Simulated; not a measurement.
# P: scans of the energy surface

The task, for P: get the zone-centre phonons and trace the energy along mode 4.

Computed with an electronic-structure code (DFT PBEsol, scalar-relativistic, plane waves, PAW, unless a step's input says otherwise).

### Step 1. The structure to begin with

Symmetry: Pmna, No. 53, orthorhombic system. The conventional cell has a = 3.284 Å, b = 34.857 Å, c = 4.632 Å, α = 90.00°, β = 90.00°, γ = 90.00°. P (site symmetry m) has 3 P at 2.20 to 2.24 Å in its first shell of neighbours.

As a file:

```
P
1.0
     3.28373    0.00000    0.00000
     0.00000   34.85703    0.00000
     0.00000    0.00000    4.63208
P
4
Direct
  0.00000 0.97026 0.59215
  0.00000 0.02974 0.40785
  0.50000 0.02974 0.09215
  0.50000 0.97026 0.90785
```

It goes back to an entry of the Materials Project, which need not be the stable form.

The cell is taken as given, not relaxed at this level.

### Step 2. The reference cell

Reference values: F = -2959.8989 eV; pressure -0.02 GPa; largest force 0.270 eV/Å; gap on the mesh 0.88 eV. It was computed beforehand with the settings of the runs below.

### Step 3. Zone-centre phonons by finite displacements

Contents of input.yaml:

```yaml
crystal:
  lattice:
    - [3.28372772, 0.0, 0.0]
    - [0.0, 34.85703099, 0.0]
    - [0.0, 0.0, 4.63208471]
  atoms:
    - { symbol: P, position: [0.0, 0.97026143, 0.59215072] }
    - { symbol: P, position: [0.0, 0.02973857, 0.40784928] }
    - { symbol: P, position: [0.5, 0.02973857, 0.09215072] }
    - { symbol: P, position: [0.5, 0.97026143, 0.90784928] }
basis:
  ecutwfc: 420
kpoints:
  mp_grid: { grid: [8, 1, 6] }
hamiltonian:
  xc: pbesol
scf:
  occupations: { method: gaussian, width: 0.05 }
output:
  eigenvalues: true
phonons:
  method: fd
  supercell: [1, 1, 1]
  amplitude: 0.02
  eigenvectors: true
  dielectric: false
```

Run with:

```sh
$ dft run input.yaml --threads 2 --pin off --max-ram 5120MiB --backend cpu --events-out ev --progress --plain --runs-dir out
```

The log of the run, shortened:

```text
Warning: RAYON_NUM_THREADS=2 ignored (pool sized by the plan → 2); use --threads N
[...]
Pseudopotentials: kind: paw
Pseudopotential: P, paw, valence charge 5, recommended cutoff 420 eV (normal), P.paw
Functional definition: PBEsol
[...]
Crystal: 4 atoms, lattice volume = 530.193 Å³
Basis set: ecut = 420 eV, 10485 PW (Γ), exchange–correlation on 48×480×64 points (8 copies of the dense FFT grid, shifted against one another)
Bands: 14, of which v1, the nominal top of the filled ones, is band 10 counted from 1 (9 counted from 0)
Symmetry: 8 space group operations
k-points: 20 of 48
[...]
SCF iter   1: F=—  HF=-2959.901018 eV  |F-HF|=—  |Δ(HF+E_count)|=         —  Δρ=1.29e-3  dr2=1.21e-2  ethr=1.77e-3  ⟨swp⟩=10.8  Hψ=2577  notcnv=0
[...]
Symmetry: 2 space group operations
[...]
SCF iter   6: F=-2959.892574 eV  HF=-2959.892574 eV  |F-HF|=3.15e-10  |Δ(HF+E_count)|=  6.58e-10  Δρ=1.38e-7  dr2=6.16e-11  ethr=1.00e-12  ⟨swp⟩=4.3  Hψ=1830  notcnv=0
[...]
SCF converged after 7 iterations
Free energy (F): -2959.898917 eV
[...]
E sigma→0 (E₀):  -2959.898917 eV
Fermi energy:    -2.870264 eV
[...]
--- Forces (eV/Å), atoms counted from 1 ---
  atom   1  P      0.00000000    -0.06009408    -0.26340806
  atom   2  P      0.00000000     0.06009408     0.26340806
  atom   3  P      0.00000000     0.06009408    -0.26340806
  atom   4  P      0.00000000    -0.06009408     0.26340806
[...]
--- Band table (eV; the first three rows and the last of 20) ---
  k-point 0: bands = ["-18.4946", "-15.9976", "-12.6100", "-9.1381", "-7.9551", "-7.9481", "-6.8062", "-5.2097", "-4.9786", "-3.3108", "-2.4297", "-1.8820", "-0.7784", "-0.0486"]
[...]
--- Phonons: 4 displaced members + reference (amplitude 0.02 Å, Σ member SCF iterations 30) ---
  symmetry images taken by strict's conditions (phonons.symmetry_images: auto; settled by no image being taken that strict refuses)
  ASR residual: 7.622e-4 → 0.000e0 eV/Å²; symmetrization residual: 3.067e-3 eV/Å²
  largest component of a force at the reference: 2.6e-1 eV/Å
  ASR residual per site (eV/Å²): 7.62e-4 7.62e-4 7.62e-4 7.62e-4
  Γ frequencies (cm⁻¹): 0.00 0.00 0.00 126.94 186.42 227.26 348.97 432.29 436.88 442.36 468.95 472.38
  density of states and harmonic sums: on the 19×1×13 q-mesh, interpolated from the force constants of a 1×1×1 supercell (no non-analytic term)
  largest difference from the sums on the solved wave vectors: F 4.81e-1 eV, S 7.39e-4 and C_V 2.57e-4 eV/K
[...]
```

It took 18 s on 2 threads of Intel Xeon 6975P-C (Granite Rapids), shared host; peak memory 0.71 GiB.

The modes, lowest first (cm⁻¹, without the LO–TO term): 1: 0, 2: 0, 3: 0, 4: 127, 5: 186, 6: 227, 7: 349, 8: 432, 9: 437, 10: 442, 11: 469, 12: 472. Three modes near zero are the rigid translations.

### Step 4. The scan: a frozen normal mode

Mode 4 of the phonon run on this cell, counted from the lowest, is frozen in: each atom moves by x times its row below, so x is the largest displacement.

```
atom     ux      uy     uz
  P1  0.000  -1.000  0.000
  P2  0.000  -1.000  0.000
  P3  0.000   1.000  0.000
  P4  0.000   1.000  0.000
```

### Step 5. x = -0.300 Å

Contents of input.yaml:

```yaml
crystal:
  lattice:
    - [3.28372772, 0.0, 0.0]
    - [0.0, 34.85703099, 0.0]
    - [0.0, 0.0, 4.63208471]
  atoms:
    - { symbol: P, position: [0.0, 0.978868015, 0.59215072] }
    - { symbol: P, position: [0.0, 0.038345155, 0.40784928] }
    - { symbol: P, position: [0.5, 0.021131985, 0.09215072] }
    - { symbol: P, position: [0.5, 0.961654845, 0.90784928] }
basis:
  ecutwfc: 420
kpoints:
  mp_grid: { grid: [8, 1, 6] }
hamiltonian:
  xc: pbesol
scf:
  occupations: { method: gaussian, width: 0.05 }
output:
  forces: true
  stress: true
  eigenvalues: true
```

Run with:

```sh
$ dft run input.yaml --threads 2 --pin off --max-ram 5120MiB --backend cpu --events-out ev --progress --plain --runs-dir out
```

The log of the run, shortened:

```text
Warning: RAYON_NUM_THREADS=2 ignored (pool sized by the plan → 2); use --threads N
[...]
[... 3 set-up lines as earlier in the session ...]
[...]
Crystal: 4 atoms, lattice volume = 530.193 Å³
Basis set: ecut = 420 eV, 10485 PW (Γ), exchange–correlation on 48×480×64 points (8 copies of the dense FFT grid, shifted against one another)
Bands: 14, of which v1, the nominal top of the filled ones, is band 10 counted from 1 (9 counted from 0)
Symmetry: 4 space group operations
Space group: Pmn21 (ITA 31), of the structure as read, at distance tolerance 8.1e-5 Å
k-points: 20 of 48 (time reversal used)
[...]
SCF iter   1: F=—  HF=-2959.337121 eV  |F-HF|=—  |Δ(HF+E_count)|=         —  Δρ=1.35e-3  dr2=1.14e-2  ethr=1.77e-3  ⟨swp⟩=11.2  Hψ=2674  notcnv=0
[...]
SCF iter   7: F=-2959.338390 eV  HF=-2959.338390 eV  |F-HF|=2.72e-8  |Δ(HF+E_count)|=   1.80e-7  Δρ=1.36e-6  dr2=1.09e-8  ethr=5.00e-10  ⟨swp⟩=8.4  Hψ=1602  notcnv=0
[...]
SCF converged after 7 iterations
Free energy (F): -2959.338390 eV
[...]
E sigma→0 (E₀):  -2959.338390 eV
Fermi energy:    -2.852532 eV
[...]
--- Forces (eV/Å), atoms counted from 1 ---
  atom   1  P      0.00000000    -1.19025380     0.42116233
  atom   2  P      0.00000000    -1.17257952    -0.42115597
  atom   3  P      0.00000000     1.19025380     0.42116233
  atom   4  P      0.00000000     1.17257952    -0.42115597
[...]
--- Stress (GPa, compression-positive) ---
       -0.390928       0.000000       0.000000
        0.000000      -0.417346       0.000000
        0.000000       0.000000      -0.843829
  P = ⅓ Tr σ = -0.5507 GPa (-5.507 kbar)
--- Band table (eV; the first three rows and the last of 20) ---
  k-point 0: bands = ["-18.0941", "-15.4530", "-12.4320", "-9.3438", "-7.8672", "-7.7742", "-6.1802", "-4.3692", "-4.3050", "-4.1783", "-2.2275", "-0.9298", "-0.4739", "-0.0071"]
[...]
```

Run time: 3.5 s. Hardware: 2 threads of Intel Xeon 6975P-C (Granite Rapids), shared host; peak memory 0.62 GiB.

### Step 6. At x = 0.225 Å

Contents of input.yaml:

```yaml
crystal:
  lattice:
    - [3.28372772, 0.0, 0.0]
    - [0.0, 34.85703099, 0.0]
    - [0.0, 0.0, 4.63208471]
  atoms:
    - { symbol: P, position: [0.0, 0.9638064913, 0.59215072] }
    - { symbol: P, position: [0.0, 0.0232836313, 0.40784928] }
    - { symbol: P, position: [0.5, 0.0361935087, 0.09215072] }
    - { symbol: P, position: [0.5, 0.9767163687, 0.90784928] }
basis:
  ecutwfc: 420
kpoints:
  mp_grid: { grid: [8, 1, 6] }
hamiltonian:
  xc: pbesol
scf:
  occupations: { method: gaussian, width: 0.05 }
output:
  forces: true
  stress: true
  eigenvalues: true
```

Run with:

```sh
$ dft run input.yaml --threads 2 --pin off --max-ram 5120MiB --backend cpu --events-out ev --progress --plain --runs-dir out
```

The log of the run, shortened:

```text
[...]
SCF converged after 7 iterations
Free energy (F): -2959.626291 eV
[...]
E sigma→0 (E₀):  -2959.626291 eV
Fermi energy:    -2.946464 eV
[...]
--- Forces (eV/Å), atoms counted from 1 ---
  atom   1  P      0.00000000     0.69908906     0.17844568
  atom   2  P      0.00000000     0.79758301    -0.17845340
  atom   3  P      0.00000000    -0.69908906     0.17844568
  atom   4  P      0.00000000    -0.79758301    -0.17845340
[...]
--- Stress (GPa, compression-positive) ---
       -0.329218       0.000000       0.000000
        0.000000      -0.141808       0.000000
        0.000000       0.000000      -0.576486
  P = ⅓ Tr σ = -0.3492 GPa (-3.492 kbar)
--- Band table (eV; the first three rows and the last of 20) ---
  k-point 0: bands = ["-18.2758", "-15.6914", "-12.5268", "-9.2404", "-7.9109", "-7.8999", "-6.4525", "-4.7334", "-4.5895", "-3.8966", "-2.3029", "-1.2763", "-0.6069", "-0.0384"]
[...]
```

It took 3.4 s on 2 threads of Intel Xeon 6975P-C (Granite Rapids), shared host; peak memory 0.61 GiB.

### Step 7. Point x = -0.150 Å

Contents of input.yaml:

```yaml
crystal:
  lattice:
    - [3.28372772, 0.0, 0.0]
    - [0.0, 34.85703099, 0.0]
    - [0.0, 0.0, 4.63208471]
  atoms:
    - { symbol: P, position: [0.0, 0.9745647225, 0.59215072] }
    - { symbol: P, position: [0.0, 0.0340418625, 0.40784928] }
    - { symbol: P, position: [0.5, 0.0254352775, 0.09215072] }
    - { symbol: P, position: [0.5, 0.9659581375, 0.90784928] }
basis:
  ecutwfc: 420
kpoints:
  mp_grid: { grid: [8, 1, 6] }
hamiltonian:
  xc: pbesol
scf:
  occupations: { method: gaussian, width: 0.05 }
output:
  forces: true
  stress: true
  eigenvalues: true
```

Run with:

```sh
$ dft run input.yaml --threads 2 --pin off --max-ram 5120MiB --backend cpu --events-out ev --progress --plain --runs-dir out
```

The log of the run, shortened:

```text
Warning: RAYON_NUM_THREADS=2 ignored (pool sized by the plan → 2); use --threads N
[...]
[... 3 set-up lines as earlier in the session ...]
[...]
Crystal: 4 atoms, lattice volume = 530.193 Å³
Basis set: ecut = 420 eV, 10485 PW (Γ), exchange–correlation on 48×480×64 points (8 copies of the dense FFT grid, shifted against one another)
Bands: 14, of which v1, the nominal top of the filled ones, is band 10 counted from 1 (9 counted from 0)
[... 2 set-up lines as earlier in the session ...]
k-points: 20 of 48 (time reversal used)
[...]
SCF iter   1: F=—  HF=-2959.797511 eV  |F-HF|=—  |Δ(HF+E_count)|=         —  Δρ=1.37e-3  dr2=1.34e-2  ethr=1.77e-3  ⟨swp⟩=11.4  Hψ=2688  notcnv=0
[...]
SCF iter   6: F=-2959.795953 eV  HF=-2959.795953 eV  |F-HF|=4.55e-8  |Δ(HF+E_count)|=   1.06e-6  Δρ=3.65e-6  dr2=8.07e-8  ethr=5.00e-10  ⟨swp⟩=9.3  Hψ=1757  notcnv=0
[...]
SCF converged after 6 iterations
Free energy (F): -2959.795953 eV
[...]
E sigma→0 (E₀):  -2959.795953 eV
Fermi energy:    -2.996963 eV
[...]
--- Forces (eV/Å), atoms counted from 1 ---
  atom   1  P      0.00000000    -0.46757387    -0.04609631
  atom   2  P     -0.00000000    -0.33176647     0.04609231
  atom   3  P      0.00000000     0.46757387    -0.04609631
  atom   4  P     -0.00000000     0.33176647     0.04609231
[...]
--- Stress (GPa, compression-positive) ---
       -0.244925       0.000000       0.000000
        0.000000       0.012596       0.000000
        0.000000       0.000000      -0.308482
  P = ⅓ Tr σ = -0.1803 GPa (-1.803 kbar)
--- Band table (eV; the first three rows and the last of 20) ---
  k-point 0: bands = ["-18.4044", "-15.8661", "-12.5839", "-9.1796", "-7.9542", "-7.9388", "-6.6533", "-5.0016", "-4.8067", "-3.6249", "-2.3691", "-1.5804", "-0.7063", "-0.0532"]
[...]
```

Wall time 3.2 s (2 threads of Intel Xeon 6975P-C (Granite Rapids), shared host); peak memory 0.6 GiB.

### Step 8. At x = 0.075 Å

Contents of input.yaml:

```yaml
crystal:
  lattice:
    - [3.28372772, 0.0, 0.0]
    - [0.0, 34.85703099, 0.0]
    - [0.0, 0.0, 4.63208471]
  atoms:
    - { symbol: P, position: [0.0, 0.9681097838, 0.59215072] }
    - { symbol: P, position: [0.0, 0.0275869238, 0.40784928] }
    - { symbol: P, position: [0.5, 0.0318902162, 0.09215072] }
    - { symbol: P, position: [0.5, 0.9724130762, 0.90784928] }
basis:
  ecutwfc: 420
kpoints:
  mp_grid: { grid: [8, 1, 6] }
hamiltonian:
  xc: pbesol
scf:
  occupations: { method: gaussian, width: 0.05 }
output:
  forces: true
  stress: true
  eigenvalues: true
```

Run with:

```sh
$ dft run input.yaml --threads 2 --pin off --max-ram 5120MiB --backend cpu --events-out ev --progress --plain --runs-dir out
```

The log of the run, shortened:

```text
[...]
SCF converged after 7 iterations
Free energy (F): -2959.876791 eV
[...]
E sigma→0 (E₀):  -2959.876791 eV
Fermi energy:    -2.908754 eV
[...]
--- Forces (eV/Å), atoms counted from 1 ---
  atom   1  P     -0.00000000     0.09000505    -0.20492509
  atom   2  P      0.00000000     0.22363543     0.20491786
  atom   3  P     -0.00000000    -0.09000505    -0.20492509
  atom   4  P      0.00000000    -0.22363543     0.20491786
[...]
--- Stress (GPa, compression-positive) ---
       -0.166952       0.000000       0.000000
        0.000000       0.069492       0.000000
        0.000000       0.000000      -0.101081
  P = ⅓ Tr σ = -0.0662 GPa (-0.662 kbar)
--- Band table (eV; the first three rows and the last of 20) ---
  k-point 0: bands = ["-18.4749", "-15.9671", "-12.6071", "-9.1490", "-7.9605", "-7.9486", "-6.7704", "-5.1600", "-4.9375", "-3.4038", "-2.4137", "-1.8002", "-0.7626", "-0.0530"]
[...]
```

Wall time 3.8 s (2 threads of Intel Xeon 6975P-C (Granite Rapids), shared host); peak memory 0.62 GiB.

### Step 9. Point x = 0.263 Å

Contents of input.yaml:

```yaml
crystal:
  lattice:
    - [3.28372772, 0.0, 0.0]
    - [0.0, 34.85703099, 0.0]
    - [0.0, 0.0, 4.63208471]
  atoms:
    - { symbol: P, position: [0.0, 0.9627306681, 0.59215072] }
    - { symbol: P, position: [0.0, 0.0222078081, 0.40784928] }
    - { symbol: P, position: [0.5, 0.0372693319, 0.09215072] }
    - { symbol: P, position: [0.5, 0.9777921919, 0.90784928] }
basis:
  ecutwfc: 420
kpoints:
  mp_grid: { grid: [8, 1, 6] }
hamiltonian:
  xc: pbesol
scf:
  occupations: { method: gaussian, width: 0.05 }
output:
  forces: true
  stress: true
  eigenvalues: true
  write_density: true
  write_potential: true
  elf: true
  volumetric_format: npy
```

Run with:

```sh
$ dft run input.yaml --threads 2 --pin off --max-ram 5120MiB --backend cpu --events-out ev --progress --plain --runs-dir out
```

The log of the run, shortened:

```text
[...]
SCF converged after 7 iterations
Free energy (F): -2959.498626 eV
[...]
E sigma→0 (E₀):  -2959.498626 eV
Fermi energy:    -2.901950 eV
[...]
--- Forces (eV/Å), atoms counted from 1 ---
  atom   1  P      0.00000000     0.92514236     0.30101609
  atom   2  P      0.00000000     0.98894981    -0.30102415
  atom   3  P      0.00000000    -0.92514236     0.30101609
  atom   4  P      0.00000000    -0.98894981    -0.30102415
[...]
--- Stress (GPa, compression-positive) ---
       -0.364803       0.000000       0.000000
        0.000000      -0.263692       0.000000
        0.000000       0.000000      -0.713932
  P = ⅓ Tr σ = -0.4475 GPa (-4.475 kbar)
--- Band table (eV; the first three rows and the last of 20) ---
  k-point 0: bands = ["-18.1908", "-15.5790", "-12.4840", "-9.2864", "-7.8905", "-7.8464", "-6.3240", "-4.5619", "-4.4539", "-4.0376", "-2.2652", "-1.1062", "-0.5436", "-0.0246"]
[...]
```

It took 4.7 s on 2 threads of Intel Xeon 6975P-C (Granite Rapids), shared host; peak memory 0.65 GiB.

Density in a lattice plane of the grid's cell (edges 34.86 and 4.63 Å, at 0.000 of the third edge), which holds P.

Ten even steps from '0' (0.00 e/Å³) to '9' (0.78 e/Å³):
```
100000000000000000000003
310000000000000000000004
980000000000000000000006
770000000000000000000002
220000000000000000000000
010000000000000000000000
```
Columns run along the first of these edges and rows up along the second, over one cell in 24 and 6 even steps from the bottom left corner. Atoms in the plane (fractional): P at (0.96, 0.59), P at (0.02, 0.41).

ELF in the same plane.

Values, 6 rows by 12 columns:
```
0.11 0.01 0.00 0.00 0.00 0.00 0.00 0.00 0.00 0.00 0.00 0.12
0.36 0.05 0.00 0.00 0.00 0.00 0.00 0.00 0.00 0.00 0.00 0.79
0.87 0.23 0.00 0.00 0.00 0.00 0.00 0.00 0.00 0.00 0.00 0.90
0.76 0.04 0.00 0.00 0.00 0.00 0.00 0.00 0.00 0.00 0.00 0.44
0.33 0.02 0.00 0.00 0.00 0.00 0.00 0.00 0.00 0.00 0.00 0.01
0.05 0.02 0.00 0.00 0.00 0.00 0.00 0.00 0.00 0.00 0.00 0.01
```
Columns run along the first of these edges and rows up along the second, over one cell in 12 and 6 even steps from the bottom left corner. Atoms in the plane (fractional): P at (0.96, 0.59), P at (0.02, 0.41).

Both are smooth fields of the valence electrons: close to the nuclei they are not physical.

Maxima of ELF outside the ion cores: 0.98 beside P, off the lines to its neighbours, 0.9 Å from P; 0.89 on the P–P line, 1.0 Å from P.

### Step 10. Point x = 0.188 Å

Contents of input.yaml:

```yaml
crystal:
  lattice:
    - [3.28372772, 0.0, 0.0]
    - [0.0, 34.85703099, 0.0]
    - [0.0, 0.0, 4.63208471]
  atoms:
    - { symbol: P, position: [0.0, 0.9648823144, 0.59215072] }
    - { symbol: P, position: [0.0, 0.0243594544, 0.40784928] }
    - { symbol: P, position: [0.5, 0.0351176856, 0.09215072] }
    - { symbol: P, position: [0.5, 0.9756405456, 0.90784928] }
basis:
  ecutwfc: 420
kpoints:
  mp_grid: { grid: [8, 1, 6] }
hamiltonian:
  xc: pbesol
scf:
  occupations: { method: gaussian, width: 0.05 }
output:
  forces: true
  stress: true
  eigenvalues: true
```

Run with:

```sh
$ dft run input.yaml --threads 2 --pin off --max-ram 5120MiB --backend cpu --events-out ev --progress --plain --runs-dir out
```

The log of the run, shortened:

```text
Warning: RAYON_NUM_THREADS=2 ignored (pool sized by the plan → 2); use --threads N
[...]
[... 3 set-up lines as earlier in the session ...]
[...]
Crystal: 4 atoms, lattice volume = 530.193 Å³
Basis set: ecut = 420 eV, 10485 PW (Γ), exchange–correlation on 48×480×64 points (8 copies of the dense FFT grid, shifted against one another)
Bands: 14, of which v1, the nominal top of the filled ones, is band 10 counted from 1 (9 counted from 0)
[... 2 set-up lines as earlier in the session ...]
k-points: 20 of 48 (time reversal used)
[...]
SCF iter   1: F=—  HF=-2959.725347 eV  |F-HF|=—  |Δ(HF+E_count)|=         —  Δρ=1.38e-3  dr2=1.33e-2  ethr=1.77e-3  ⟨swp⟩=11.2  Hψ=2686  notcnv=0
[...]
SCF iter   6: F=-2959.724213 eV  HF=-2959.724213 eV  |F-HF|=5.61e-8  |Δ(HF+E_count)|=   9.06e-7  Δρ=3.59e-6  dr2=7.19e-8  ethr=5.00e-10  ⟨swp⟩=9.2  Hψ=1747  notcnv=0
[...]
SCF converged after 6 iterations
Free energy (F): -2959.724213 eV
[...]
E sigma→0 (E₀):  -2959.724213 eV
Fermi energy:    -3.007337 eV
[...]
--- Forces (eV/Å), atoms counted from 1 ---
  atom   1  P     -0.00000000     0.50009722     0.06062016
  atom   2  P      0.00000000     0.62249547    -0.06061993
  atom   3  P     -0.00000000    -0.50009722     0.06062016
  atom   4  P      0.00000000    -0.62249547    -0.06061993
[...]
--- Stress (GPa, compression-positive) ---
       -0.288063       0.000000       0.000000
        0.000000      -0.050540       0.000000
        0.000000       0.000000      -0.438779
  P = ⅓ Tr σ = -0.2591 GPa (-2.591 kbar)
--- Band table (eV; the first three rows and the last of 20) ---
  k-point 0: bands = ["-18.3472", "-15.7875", "-12.5599", "-9.2052", "-7.9350", "-7.9271", "-6.5628", "-4.8806", "-4.7079", "-3.7576", "-2.3381", "-1.4358", "-0.6615", "-0.0479"]
[...]
```

Run time: 3.2 s. Hardware: 2 threads of Intel Xeon 6975P-C (Granite Rapids), shared host; peak memory 0.59 GiB.

(Continued in part 2 of 2.)
